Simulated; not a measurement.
**The first electron to leave Rf⁴⁺**

Aim: remove one electron from each of the outer sub-shells of Rf⁴⁺ ([Rn] 5f14) in turn, let the ion relax, and find the cheapest removal. The parent's configuration is the lowest that an earlier search found at this level.

Method: scalar-relativistic Kohn-Sham, r2SCAN, spin-polarised, spherical densities, finite nucleus; open shells are filled with parallel spins first. Code: a radial shooting solver on a logarithmic mesh, Libxc functionals.

3 further runs of the same task are left out: 3 set aside as unsound or not needed.

## Step 1: Starting point

```
element            : rutherfordium (Z = 104)
charge             : +4
electrons          : 100
configuration      : [Rn] 5f14
nuclear rms radius : 5.9532 fm
```

The outer shells:

Rf⁴⁺
```
[Rn] core
5f [↑↓][↑↓][↑↓][↑↓][↑↓][↑↓][↑↓]
```

In the logs a row gives level, spin channel, occupation and eigenvalue; Etot, Ekin, Encl (electron-nucleus), Eh (Hartree) and Exc are energies, all in hartree; err is the last residual, it the number of iterations.

## Step 2: The parent, Rf⁴⁺

The parent was computed earlier with the same settings: E = -38462.891465 hartree. Its outer levels (eV):

```
level  occupation  energy (eV)
   4d          10      -1205.6
   4f          14      -729.81
   5s           2      -568.26
   5p           6      -381.01
   5d          10      -211.67
   6s           2      -117.52
   6p           6      -72.404
   5f          14      -56.606
```

## Step 3: Remove 5f: [Rn] 5f13

Settings of this run:

```text
Z 104
configuration [Rn] 5f13
relativity scalar-relativistic
functional r2scan,r2scan
spin polarised
nucleus finite rms 5.9532 fm
c 137.035999084
```

Standard output:

```text
1s      1   1.0000       -5801.55927739
2s      1   1.0000       -1143.35492061
2p      1   3.0000        -901.25106316
3s      1   1.0000        -301.91370537
3p      1   3.0000        -236.32463484
3d      1   5.0000        -189.89444255
4s      1   1.0000         -84.22711165
4p      1   3.0000         -62.87283660
4d      1   5.0000         -45.08938924
4f      1   7.0000         -27.60870836
5s      1   1.0000         -21.66920323
5p      1   3.0000         -14.78291794
5d      1   5.0000          -8.54767780
5f      1   7.0000          -2.80296587
6s      1   1.0000          -4.99144072
6p      1   3.0000          -3.26670446
1s      2   1.0000       -5801.55929974
2s      2   1.0000       -1143.35485283
2p      2   3.0000        -901.25088338
3s      2   1.0000        -301.90382551
3p      2   3.0000        -236.31381763
3d      2   5.0000        -189.88606565
4s      2   1.0000         -84.22267339
4p      2   3.0000         -62.87040641
4d      2   5.0000         -45.08601120
4f      2   7.0000         -27.60069688
5s      2   1.0000         -21.64469605
5p      2   3.0000         -14.74993094
5d      2   5.0000          -8.51048702
5f      2   6.0000          -2.76862122
6s      2   1.0000          -4.96668544
6p      2   3.0000          -3.25182358
Etot -38460.468635166515
Ekin 48108.94085207951
Encl -99792.48306213903
Eh 13813.671367789282
Exc -590.5977928962823
err 4.089736502900587e-06
it 11
```

E − E(parent) = 65.929 eV.

## Step 4: Remove 6p: [Hg] 5f14 6p5

Changes since step 3:

```diff
@@ -1,3 +1,3 @@
 Z 104
-configuration [Rn] 5f13
+configuration [Hg] 5f14 6p5
 relativity scalar-relativistic
```

Standard output:

```text
1s      1   1.0000       -5801.42738546
2s      1   1.0000       -1143.19833352
2p      1   3.0000        -901.09523018
3s      1   1.0000        -301.72972705
3p      1   3.0000        -236.14013261
3d      1   5.0000        -189.71110946
4s      1   1.0000         -84.04926112
4p      1   3.0000         -62.69693799
4d      1   5.0000         -44.91314202
4f      1   7.0000         -27.42791595
5s      1   1.0000         -21.49127607
5p      1   3.0000         -14.61016970
5d      1   5.0000          -8.38774741
5f      1   7.0000          -2.68243314
6s      1   1.0000          -4.92019486
6p      1   3.0000          -3.22878721
1s      2   1.0000       -5801.42384583
2s      2   1.0000       -1143.19747150
2p      2   3.0000        -901.09324501
3s      2   1.0000        -301.72893565
3p      2   3.0000        -236.13922149
3d      2   5.0000        -189.70992356
4s      2   1.0000         -84.04672527
4p      2   3.0000         -62.69452923
4d      2   5.0000         -44.91042764
4f      2   7.0000         -27.42533542
5s      2   1.0000         -21.48390538
5p      2   3.0000         -14.60522526
5d      2   5.0000          -8.38212969
5f      2   7.0000          -2.66686860
6s      2   1.0000          -4.87797793
6p      2   2.0000          -3.17834956
Etot -38459.97593972879
Ekin 48107.73593121661
Encl -99805.73220802359
Eh 13828.906611192111
Exc -590.8862741139237
err 2.0610087867900413e-06
it 13
```

E − E(parent) = 79.335 eV.

## Step 5: Remove 6s: [Xe] 4f14 5d10 5f14 6s1 6p6

Changes since step 4:

```diff
@@ -1,3 +1,3 @@
 Z 104
-configuration [Hg] 5f14 6p5
+configuration [Xe] 4f14 5d10 5f14 6s1 6p6
 relativity scalar-relativistic
```

Standard output:

```text
1s      1   1.0000       -5801.51353890
2s      1   1.0000       -1143.27751408
2p      1   3.0000        -901.17358840
3s      1   1.0000        -301.80610737
3p      1   3.0000        -236.21640930
3d      1   5.0000        -189.78732945
4s      1   1.0000         -84.12715501
4p      1   3.0000         -62.77494231
4d      1   5.0000         -44.99121516
4f      1   7.0000         -27.50568467
5s      1   1.0000         -21.56943871
5p      1   3.0000         -14.68889134
5d      1   5.0000          -8.46601205
5f      1   7.0000          -2.75003444
6s      1   1.0000          -4.97603537
6p      1   3.0000          -3.26350493
1s      2   1.0000       -5801.50890165
2s      2   1.0000       -1143.27520875
2p      2   3.0000        -901.17129414
3s      2   1.0000        -301.80378159
3p      2   3.0000        -236.21411026
3d      2   5.0000        -189.78474865
4s      2   1.0000         -84.12137466
4p      2   3.0000         -62.76876817
4d      2   5.0000         -44.98437651
4f      2   7.0000         -27.49950199
5s      2   1.0000         -21.55948863
5p      2   3.0000         -14.67965956
5d      2   5.0000          -8.45056089
5f      2   7.0000          -2.72398561
6s      2   0.0000          -4.91696927
6p      2   3.0000          -3.22061590
Etot -38458.279954793674
Ekin 48104.3049085126
Encl -99793.58602634267
Eh 13821.723195310471
Exc -590.7220322740657
err 5.8733801866078565e-06
it 11
```

E − E(parent) = 125.49 eV.

## Step 6: Remove 5d: [Xe] 4f14 5d9 5f14 6s2 6p6

Settings of this run:

```text
Z 104
configuration [Xe] 4f14 5d9 5f14 6s2 6p6
relativity scalar-relativistic
functional r2scan,r2scan
spin polarised
nucleus finite rms 5.9532 fm
c 137.035999084
```

Standard output:

```text
1s      1   1.0000       -5801.77849757
2s      1   1.0000       -1143.56512466
2p      1   3.0000        -901.46161530
3s      1   1.0000        -302.05805730
3p      1   3.0000        -236.46726899
3d      1   5.0000        -190.04452911
4s      1   1.0000         -84.36243711
4p      1   3.0000         -63.00616890
4d      1   5.0000         -45.22284086
4f      1   7.0000         -27.73698234
5s      1   1.0000         -21.77745984
5p      1   3.0000         -14.87765356
5d      1   5.0000          -8.62574067
5f      1   7.0000          -2.85081799
6s      1   1.0000          -5.01027551
6p      1   3.0000          -3.27502939
1s      2   1.0000       -5801.77842489
2s      2   1.0000       -1143.54928861
2p      2   3.0000        -901.44745922
3s      2   1.0000        -302.05362321
3p      2   3.0000        -236.46195829
3d      2   5.0000        -190.03331419
4s      2   1.0000         -84.35086234
4p      2   3.0000         -62.99887418
4d      2   5.0000         -45.21291359
4f      2   7.0000         -27.72486428
5s      2   1.0000         -21.72732695
5p      2   3.0000         -14.81946886
5d      2   4.0000          -8.57063746
5f      2   7.0000          -2.81288405
6s      2   1.0000          -4.99560499
6p      2   3.0000          -3.26933661
Etot -38454.73361901034
Ekin 48102.90655226848
Encl -99770.0651925953
Eh 13802.64794478568
Exc -590.2229234692036
err 3.658587788660228e-06
it 11
```

E − E(parent) = 221.99 eV.

## Step 7: Ion rearranged (move 5f to 7s after a removal): [Rn] 5f12 7s1

Settings of this run:

```text
Z 104
configuration [Rn] 5f12 7s1
relativity scalar-relativistic
functional r2scan,r2scan
spin polarised
nucleus finite rms 5.9532 fm
c 137.035999084
```

Standard output:

```text
1s      1   1.0000       -5801.92987279
2s      1   1.0000       -1143.74250330
2p      1   3.0000        -901.63853471
3s      1   1.0000        -302.32285539
3p      1   3.0000        -236.73425018
3d      1   5.0000        -190.30299516
4s      1   1.0000         -84.62883633
4p      1   3.0000         -63.27228381
4d      1   5.0000         -45.48919160
4f      1   7.0000         -28.01280076
5s      1   1.0000         -22.06857732
5p      1   3.0000         -15.17570105
5d      1   5.0000          -8.92733646
5f      1   7.0000          -3.13858124
6s      1   1.0000          -5.26670908
6p      1   3.0000          -3.48478760
7s      1   1.0000          -1.84338832
1s      2   1.0000       -5801.92905470
2s      2   1.0000       -1143.74186232
2p      2   3.0000        -901.63771907
3s      2   1.0000        -302.30196084
3p      2   3.0000        -236.71143339
3d      2   5.0000        -190.28515595
4s      2   1.0000         -84.61851929
4p      2   3.0000         -63.26602552
4d      2   5.0000         -45.48084883
4f      2   7.0000         -27.99502107
5s      2   1.0000         -22.01604469
5p      2   3.0000         -15.10563504
5d      2   5.0000          -8.84792609
5f      2   5.0000          -3.06267683
6s      2   1.0000          -5.21627495
6p      2   3.0000          -3.45047390
7s      2   0.0000          -1.72787431
Etot -38459.3153955318
Ekin 48108.73545508822
Encl -99755.2761140003
Eh 13777.12255757719
Exc -589.8972941969147
err 2.150103622275673e-06
it 12
```

E − E(parent) = 97.310 eV.

## Step 8: Ion rearranged (move 5f to 7p after a removal): [Rn] 5f12 7p1

Changes since step 7:

```diff
@@ -1,3 +1,3 @@
 Z 104
-configuration [Rn] 5f12 7s1
+configuration [Rn] 5f12 7p1
 relativity scalar-relativistic
```

Standard output:

```text
1s      1   1.0000       -5801.99416221
2s      1   1.0000       -1143.80580663
2p      1   3.0000        -901.70193651
3s      1   1.0000        -302.38608682
3p      1   3.0000        -236.79749314
3d      1   5.0000        -190.36624067
4s      1   1.0000         -84.69187361
4p      1   3.0000         -63.33519397
4d      1   5.0000         -45.55206921
4f      1   7.0000         -28.07580335
5s      1   1.0000         -22.13208685
5p      1   3.0000         -15.23878248
5d      1   5.0000          -8.98964846
5f      1   7.0000          -3.19981540
6s      1   1.0000          -5.32966950
6p      1   3.0000          -3.53989258
7p      1   1.0000          -1.42206963
1s      2   1.0000       -5801.99336970
2s      2   1.0000       -1143.80544593
2p      2   3.0000        -901.70108481
3s      2   1.0000        -302.36537409
3p      2   3.0000        -236.77480982
3d      2   5.0000        -190.34855372
4s      2   1.0000         -84.68208270
4p      2   3.0000         -63.32958715
4d      2   5.0000         -45.54441002
4f      2   7.0000         -28.05855200
5s      2   1.0000         -22.07922193
5p      2   3.0000         -15.16882218
5d      2   5.0000          -8.91104494
5f      2   5.0000          -3.12507672
6s      2   1.0000          -5.27704751
6p      2   3.0000          -3.50923886
7p      2   0.0000          -1.31146312
Etot -38458.86749678806
Ekin 48107.93242810728
Encl -99747.89181604492
Eh 13770.918164828283
Exc -589.8262736786961
err 6.424693995783252e-06
it 12
```

E − E(parent) = 109.50 eV.

## Step 9: Ion rearranged (move 5f to 6d after a removal): [Rn] 5f12 6d1

Changes since step 8:

```diff
@@ -1,3 +1,3 @@
 Z 104
-configuration [Rn] 5f12 7p1
+configuration [Rn] 5f12 6d1
 relativity scalar-relativistic
```

Standard output:

```text
1s      1   1.0000       -5801.83017372
2s      1   1.0000       -1143.63959881
2p      1   3.0000        -901.53533399
3s      1   1.0000        -302.22109643
3p      1   3.0000        -236.63267154
3d      1   5.0000        -190.20134048
4s      1   1.0000         -84.52842695
4p      1   3.0000         -63.17168095
4d      1   5.0000         -45.38867822
4f      1   7.0000         -27.91264450
5s      1   1.0000         -21.97099127
5p      1   3.0000         -15.07769485
5d      1   5.0000          -8.82786530
5f      1   7.0000          -3.04255227
6s      1   1.0000          -5.17840955
6p      1   3.0000          -3.41553473
6d      1   1.0000          -1.90141815
1s      2   1.0000       -5801.83043089
2s      2   1.0000       -1143.63756158
2p      2   3.0000        -901.53333693
3s      2   1.0000        -302.20063090
3p      2   3.0000        -236.61020457
3d      2   5.0000        -190.18310717
4s      2   1.0000         -84.51829832
4p      2   3.0000         -63.16601930
4d      2   5.0000         -45.38071330
4f      2   7.0000         -27.89504388
5s      2   1.0000         -21.91641982
5p      2   3.0000         -15.00648602
5d      2   5.0000          -8.74891655
5f      2   5.0000          -2.96420054
6s      2   1.0000          -5.11590885
6p      2   3.0000          -3.35659038
6d      2   0.0000          -1.83491497
Etot -38459.44796915123
Ekin 48108.35522551711
Encl -99764.67039233666
Eh 13786.949145354614
Exc -590.0819476862937
err 3.223408480695932e-06
it 11
```

E − E(parent) = 93.702 eV.

## Step 10: All runs together

```
                                          case          final configuration  Δ-SCF (eV)  −ε of the level emptied (eV)
                                     remove 5f                    [Rn] 5f13      65.929                        56.606
                                     remove 6p                [Hg] 5f14 6p5      79.335                        72.404
ion rearranged (move 5f to 6d after a removal)                [Rn] 5f12 6d1      93.702                             -
ion rearranged (move 5f to 7s after a removal)                [Rn] 5f12 7s1      97.310                             -
ion rearranged (move 5f to 7p after a removal)                [Rn] 5f12 7p1      109.50                             -
                                     remove 6s  [Xe] 4f14 5d10 5f14 6s1 6p6      125.49                        117.52
                                     remove 5d   [Xe] 4f14 5d9 5f14 6s2 6p6      221.99                        211.67
```

Removal from 5f costs least (65.929 eV), ahead of 6p (79.335 eV). 5f is also the highest occupied level of the parent. NIST lists 64 eV (theoretical), between the same two configurations. Open shells are spherical and high-spin; term and fine-structure splittings are not resolved. Spin-orbit splitting is averaged out at the scalar-relativistic level.

Cost: 8 timed runs behind this took 0.37 to 0.42 s of wall time each (median 0.38 s), on one thread (processor not recorded).
